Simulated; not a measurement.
# [In(CN)H3]- (CH3InN−): single points with varied inputs

Aim: run [In(CN)H3]- (CH3InN−) under a spread of inputs, and see what each costs and gives.

Computed with an electronic-structure code, Gaussian basis. Level: the settings change from run to run.

2 further runs of the same task are left out: 1 that didn't finish, 1 set aside as unsound or not needed.

## (1) The molecule

The structure was relaxed beforehand with r2SCAN-D4 in a triple-zeta def2 set. In takes a core potential in def2 sets; no spin-orbit term is included.

6 atoms, charge -1, spin multiplicity 1.

Atoms are counted from 1 here; the program's logs count them from 0.

Bond lengths: In1–C2 2.235 Å, In1–H4 1.758 Å, In1–H5 1.758 Å, In1–H6 1.758 Å, C2–N3 1.163 Å. Angles: C2–In1–H4 105.3°, C2–In1–H5 105.4°, C2–In1–H6 105.3°, H4–In1–H5 113.3°, H4–In1–H6 113.3°, H5–In1–H6 113.2°, In1–C2–N3 179.7°.

## (2) CAM-B3LYP/def2-SVP

Set apart from the defaults: charge 0, multiplicity 2.

Input file in.yaml:

```yaml
crystal:
  periodic: [false, false, false]
  atoms:
    - {symbol: In, position_ang: [-0.009940, -0.005194, -0.706141]}
    - {symbol: C, position_ang: [0.019529, 0.014260, 1.528357]}
    - {symbol: N, position_ang: [0.038618, 0.020104, 2.690727]}
    - {symbol: H, position_ang: [1.679604, -0.004153, -1.192165]}
    - {symbol: H, position_ang: [-0.869095, 1.455479, -1.174493]}
    - {symbol: H, position_ang: [-0.858715, -1.480496, -1.146286]}
basis:
  gaussian: {orbitals: def2-SVP}
magnetization: {spin_polarized: true, initial_magnetization: 1}
hamiltonian: {xc: {name: CAM-B3LYP}}
scf: {omitted_lower_state_checks: [starts]}
```

The run is started by

```console
$ dft run in.yaml --threads 4 --pin off --events-out ev --progress --plain --max-ram 3916MiB
```

Standard output:

```text
Functional definition: CAM-B3LYP
  name "CAM-B3LYP"
  cite "Yanai, Tew & Handy, Chem. Phys. Lett. 393, 51 (2004) doi:10.1016/j.cplett.2004.06.011"
  cite "Iikura, Tsuneda, Yanai & Hirao, J. Chem. Phys. 115, 3540 (2001) doi:10.1063/1.1383587"
  cite "Becke, Phys. Rev. A 38, 3098 (1988) doi:10.1103/PhysRevA.38.3098"
  cite "Lee, Yang & Parr, Phys. Rev. B 37, 785 (1988) doi:10.1103/PhysRevB.37.785"
  cite "Vosko, Wilk & Nusair, Can. J. Phys. 58, 1200 (1980) doi:10.1139/p80-159"
  parameter alpha = 0.19
  parameter beta = 0.46
  parameter omega = 0.33/bohr
  parameter ac = 0.81
  # Exact exchange under (alpha + beta erf(omega r))/r, Becke's under what is left of 1/r.
  exchange = (1 - alpha - beta)*b88_x + beta*b88_x_sr(omega) + alpha*exact_x + beta*exact_x_lr(omega)
  correlation = (1 - ac)*vwn5_c + ac*lyp_c
these checks for a lower state are left out or cut short: starts
780 factors; integrals over basis functions are off by at most 8.5e-4 eV
219 factors; integrals over basis functions are off by at most 2.6e-5 eV
mean field evaluation 1: about -7736.6859 eV, gradient 2.8e1 eV
mean field evaluation 2: about -7719.4531 eV, gradient 5.8e1 eV
mean field evaluation 4: about -7740.6703 eV, gradient 4.7e0 eV
mean field evaluation 8: about -7740.9492 eV, gradient 2.1e-1 eV
mean field evaluation 16: about -7740.9507 eV, gradient 2.4e-2 eV
mean field evaluation 32: about -7740.9543 eV, gradient 2.1e-5 eV
mean field -7740.95429768 eV, -284.4748234323 hartree, gradient 3.4e-6 eV, S^2 0.781443; 0 other end points of the search recorded, 0 dependent functions left out
reference -7740.95442712 eV, -284.4748281892 hartree; 19, 18 occupied and 50, 51 virtual orbitals, 780 factors
Total energy: -7740.95442712 eV, -284.4748281892 hartree
Checks for a lower state left out: starts
```

It took 2.9 s on 4 threads of Arm Neoverse V1, shared host.

⟨S²⟩ 0.781.

## (3) CCSD(T)/def2-SVPD

Set apart from the defaults: atoms shaken by 0.15 Å.

Input file in.yaml:

```yaml
crystal:
  periodic: [false, false, false]
  atoms:
    - {symbol: In, position_ang: [-0.002892, 0.163761, -0.918431]}
    - {symbol: C, position_ang: [0.191131, -0.150054, 1.448932]}
    - {symbol: N, position_ang: [0.042920, -0.192681, 2.556584]}
    - {symbol: H, position_ang: [1.634099, -0.017682, -1.055740]}
    - {symbol: H, position_ang: [-0.845349, 1.403970, -1.352670]}
    - {symbol: H, position_ang: [-1.143311, -1.468037, -1.015676]}
basis:
  gaussian: {orbitals: def2-SVPD}
total_charge: -1
hamiltonian: {xc: {name: HF}}
correlation: {method: ccsd_t}
scf: {omitted_lower_state_checks: [starts]}
```

Same command.

Standard output:

```text
Functional definition: HF
  name "HF"
  cite "Fock, Z. Phys. 61, 126 (1930) doi:10.1007/BF01340294"
  parent pbe
  exchange = exact_x
  correlation = 0
these checks for a lower state are left out or cut short: starts
1063 factors; integrals over basis functions are off by at most 4.5e-4 eV
mean field evaluation 1: about -7703.9857 eV, gradient 1.8e1 eV
mean field evaluation 2: about -7704.3247 eV, gradient 1.9e1 eV
mean field evaluation 4: about -7705.6434 eV, gradient 3.4e0 eV
mean field evaluation 8: about -7705.6850 eV, gradient 1.3e-1 eV
mean field -7705.68513757 eV, -283.1787057048 hartree, gradient 7.5e-6 eV, S^2 0.000000; 0 other end points of the search recorded, 0 dependent functions left out
6 core orbitals not correlated: weight in the atoms' cores, before any rotation towards them, 1.000 or more for the frozen orbitals, at most 0.000 for the correlated occupied ones
reference -7705.68513757 eV, -283.1787057048 hartree; 13, 13 occupied and 77, 77 virtual orbitals, 1063 factors
second order -11.12893244 eV of doubles, -0.00000000 eV of singles
cycle   1  -11.41395802 eV  change   -2.9e-1 eV  update   9.9e-2
cycle   2  -11.87413324 eV  change   -4.6e-1 eV  update   3.2e-2
cycle   3  -11.95682820 eV  change   -8.3e-2 eV  update   1.5e-2
cycle   4  -11.95566990 eV  change    1.2e-3 eV  update   4.5e-3
cycle   5  -11.95754709 eV  change   -1.9e-3 eV  update   1.8e-3
cycle   6  -11.95737072 eV  change    1.8e-4 eV  update   4.9e-4
cycle   7  -11.95722564 eV  change    1.5e-4 eV  update   2.2e-4
cycle   8  -11.95724124 eV  change   -1.6e-5 eV  update   7.9e-5
cycle   9  -11.95724298 eV  change   -1.7e-6 eV  update   3.2e-5
perturbative correction -0.48671445 eV, -0.0178864262 hartree
Total energy: -7718.12909501 eV, -283.6360127057 hartree
Checks for a lower state left out: starts
```

Wall time 3.8 s (4 threads of Arm Neoverse V1, shared host).

T1 0.013.

## (4) HSE06/def2-SVPD

This run has a grid of angular degree 11, D4 dispersion, the search for lower states set to off.

Input file in.yaml:

```yaml
crystal:
  periodic: [false, false, false]
  atoms:
    - {symbol: In, position_ang: [-0.009940, -0.005194, -0.706141]}
    - {symbol: C, position_ang: [0.019529, 0.014260, 1.528357]}
    - {symbol: N, position_ang: [0.038618, 0.020104, 2.690727]}
    - {symbol: H, position_ang: [1.679604, -0.004153, -1.192165]}
    - {symbol: H, position_ang: [-0.869095, 1.455479, -1.174493]}
    - {symbol: H, position_ang: [-0.858715, -1.480496, -1.146286]}
basis:
  gaussian: {orbitals: def2-SVPD, final_grid: {core_spheres: 5, valence_spheres: 4, degree: 11}}
total_charge: -1
hamiltonian: {xc: {name: HSE06}, dispersion: d4}
scf: {lower_state_search: off}
output: {forces: true}
```

Launched as before.

Standard output:

```text
Functional definition: HSE06
  name "HSE06"
  cite "Heyd, Scuseria & Ernzerhof, J. Chem. Phys. 118, 8207 (2003) doi:10.1063/1.1564060"
  cite "Krukau, Vydrov, Izmaylov & Scuseria, J. Chem. Phys. 125, 224106 (2006) doi:10.1063/1.2404663"
  cite "Heyd & Scuseria, J. Chem. Phys. 120, 7274 (2004) doi:10.1063/1.1668634"
  cite "Ernzerhof & Perdew, J. Chem. Phys. 109, 3313 (1998) doi:10.1063/1.476928"
  cite "Perdew, Burke & Ernzerhof, Phys. Rev. Lett. 77, 3865 (1996) doi:10.1103/PhysRevLett.77.3865"
  parent pbe
  parameter a = 0.25
  parameter omega = 0.11/bohr
  # The whole range is PBE's own exchange, as in plane waves. The composition of these papers is wPBEh.
  exchange = pbe_x - a*pbe_x_sr(omega) + a*exact_x_sr(omega)
  correlation = pbe_c
these checks for a lower state are left out or cut short: stability, starts, cluster_reference, orbital_swaps, neighbouring_geometries, increment
1063 factors; integrals over basis functions are off by at most 6.3e-4 eV
115 factors; integrals over basis functions are off by at most 1.3e-6 eV
mean field evaluation 1: about -7743.9305 eV, gradient 1.8e1 eV
mean field evaluation 2: about -7743.8393 eV, gradient 2.1e1 eV
mean field evaluation 4: about -7744.8346 eV, gradient 1.1e0 eV
mean field evaluation 8: about -7744.9400 eV, gradient 1.1e-1 eV
mean field evaluation 16: about -7744.9400 eV, gradient 4.4e-6 eV
mean field -7744.94002024 eV, -284.6212960351 hartree, gradient 4.4e-6 eV, S^2 0.000000; 0 other end points of the search recorded, 0 dependent functions left out
the calculation of the forces begins
reference -7744.94005707 eV, -284.6212973885 hartree; 19, 19 occupied and 77, 77 virtual orbitals, 1063 factors
Total energy: -7745.03681939 eV, -284.6248533379 hartree
Atom 0 at    -0.009940    -0.005194    -0.706141 Å, force     0.011866     0.001725     0.011800 eV/Å
Atom 1 at     0.019529     0.014260     1.528357 Å, force    -0.003762    -0.007236    -0.198251 eV/Å
Atom 2 at     0.038618     0.020104     2.690727 Å, force    -0.014877     0.006338     0.255000 eV/Å
Atom 3 at     1.679604    -0.004153    -1.192165 Å, force     0.048032     0.000234    -0.050572 eV/Å
Atom 4 at    -0.869095     1.455479    -1.174493 Å, force    -0.020326     0.057558    -0.008505 eV/Å
Atom 5 at    -0.858715    -1.480496    -1.146286 Å, force    -0.020932    -0.058619    -0.009472 eV/Å
Dipole moment:    -0.010490    -0.004422    -0.683891 e Å
Checks for a lower state left out: stability, starts, cluster_reference, orbital_swaps, neighbouring_geometries, increment
```

It took 1 s on 4 threads of Arm Neoverse V1, shared host.

Largest force 0.256 eV/Å.

## (5) r2SCANh/def2-TZVP

Options: multiplicity 3, atoms shaken by 0.15 Å.

Input file in.yaml:

```yaml
crystal:
  periodic: [false, false, false]
  atoms:
    - {symbol: In, position_ang: [-0.025119, 0.041356, -0.677020]}
    - {symbol: C, position_ang: [0.049156, -0.047124, 1.717218]}
    - {symbol: N, position_ang: [0.085394, 0.120573, 2.797159]}
    - {symbol: H, position_ang: [1.876434, 0.178149, -1.309733]}
    - {symbol: H, position_ang: [-0.540448, 1.327904, -1.107228]}
    - {symbol: H, position_ang: [-0.698622, -1.287971, -1.357516]}
basis:
  gaussian: {orbitals: def2-TZVP}
total_charge: -1
magnetization: {spin_polarized: true, initial_magnetization: 2}
hamiltonian: {xc: {name: r2SCANh}}
scf: {omitted_lower_state_checks: [starts]}
output: {forces: true}
```

The command is unchanged.

Standard output:

```text
Functional definition: r2SCANh
  name "r2SCANh"
  cite "Bursch, Neugebauer, Ehlert & Grimme, J. Chem. Phys. 156, 134105 (2022) doi:10.1063/5.0086040"
  cite "Furness, Kaplan, Ning, Perdew & Sun, J. Phys. Chem. Lett. 11, 8208 (2020) doi:10.1021/acs.jpclett.0c02405"
  cite "Furness, Kaplan, Ning, Perdew & Sun, J. Phys. Chem. Lett. 11, 9248 (2020) doi:10.1021/acs.jpclett.0c03077"
  parent r2scan
  parameter a = 0.1
  parameter k0 = 0.174
  parameter k1 = 0.065
  parameter a1 = 4.9479
  exchange = (1 - a)*r2scan_x(k0 = k0, k1 = k1, a1 = a1) + a*exact_x
  correlation = r2scan_c
these checks for a lower state are left out or cut short: starts
855 factors; their error is unknown
mean field evaluation 1: about -7742.2517 eV, gradient 2.3e1 eV
mean field evaluation 2: about -7728.8964 eV, gradient 4.8e1 eV
mean field evaluation 4: about -7744.4250 eV, gradient 5.5e0 eV
mean field evaluation 8: about -7744.7158 eV, gradient 2.8e-1 eV
mean field evaluation 16: about -7744.7447 eV, gradient 1.7e-2 eV
mean field evaluation 32: about -7744.7448 eV, gradient 2.9e-5 eV
mean field -7744.74476774 eV, -284.6141206380 hartree, gradient 8.9e-6 eV, S^2 2.005554; 0 other end points of the search recorded, 0 dependent functions left out
the calculation of the forces begins
reference -7744.74479699 eV, -284.6141217128 hartree; 20, 18 occupied and 110, 112 virtual orbitals, 855 factors
Total energy: -7744.74479699 eV, -284.6141217128 hartree
Atom 0 at    -0.025119     0.041356    -0.677020 Å, force     1.039901    -4.603674     4.003907 eV/Å
Atom 1 at     0.049156    -0.047124     1.717218 Å, force    -1.429647    -1.302846   -10.215618 eV/Å
Atom 2 at     0.085394     0.120573     2.797159 Å, force     0.700241     1.420785     9.937038 eV/Å
Atom 3 at     1.876434     0.178149    -1.309733 Å, force     1.478856     0.427703    -1.417195 eV/Å
Atom 4 at    -0.540448     1.327904    -1.107228 Å, force    -1.437200     5.455464    -1.687915 eV/Å
Atom 5 at    -0.698622    -1.287971    -1.357516 Å, force    -0.352151    -1.397432    -0.620218 eV/Å
Dipole moment:     0.221461     0.092116    -0.709614 e Å
Checks for a lower state left out: starts
```

It took 5.5 s on 4 threads of Arm Neoverse V1, shared host.

Largest force 10.397 eV/Å, ⟨S²⟩ 2.006.

## (6) All runs side by side

| level | charge | multiplicity | geometry | functions | energy (eV) | time |
| --- | --- | --- | --- | --- | --- | --- |
| CAM-B3LYP/def2-SVP | 0 | 2 | relaxed | 69 | -7740.954 | 2.9 s |
| CCSD(T)/def2-SVPD | -1 | 1 | shaken | 96 | -7718.129 | 3.8 s |
| HSE06/def2-SVPD | -1 | 1 | relaxed | 96 | -7745.037 | 1 s |
| r2SCANh/def2-TZVP | -1 | 3 | shaken | 130 | -7744.745 | 5.5 s |

## (7) Outcome

| quantity | value |
| --- | --- |
| runs | 4 |
| quickest | HSE06/def2-SVPD, 1 s |
| slowest | r2SCANh/def2-TZVP, 5.5 s |

In words: The runs differ in state or geometry as well as level, so their energies can't be set against each other. r2SCANh/def2-TZVP took 5 times as long as HSE06/def2-SVPD. The jobs differ in tasks and options as well as level. At the r2SCAN-D4/def2-TZVPD geometry and in the same state, runs without warnings or point charges leave forces up to 0.26 eV/Å (HSE06/def2-SVPD).
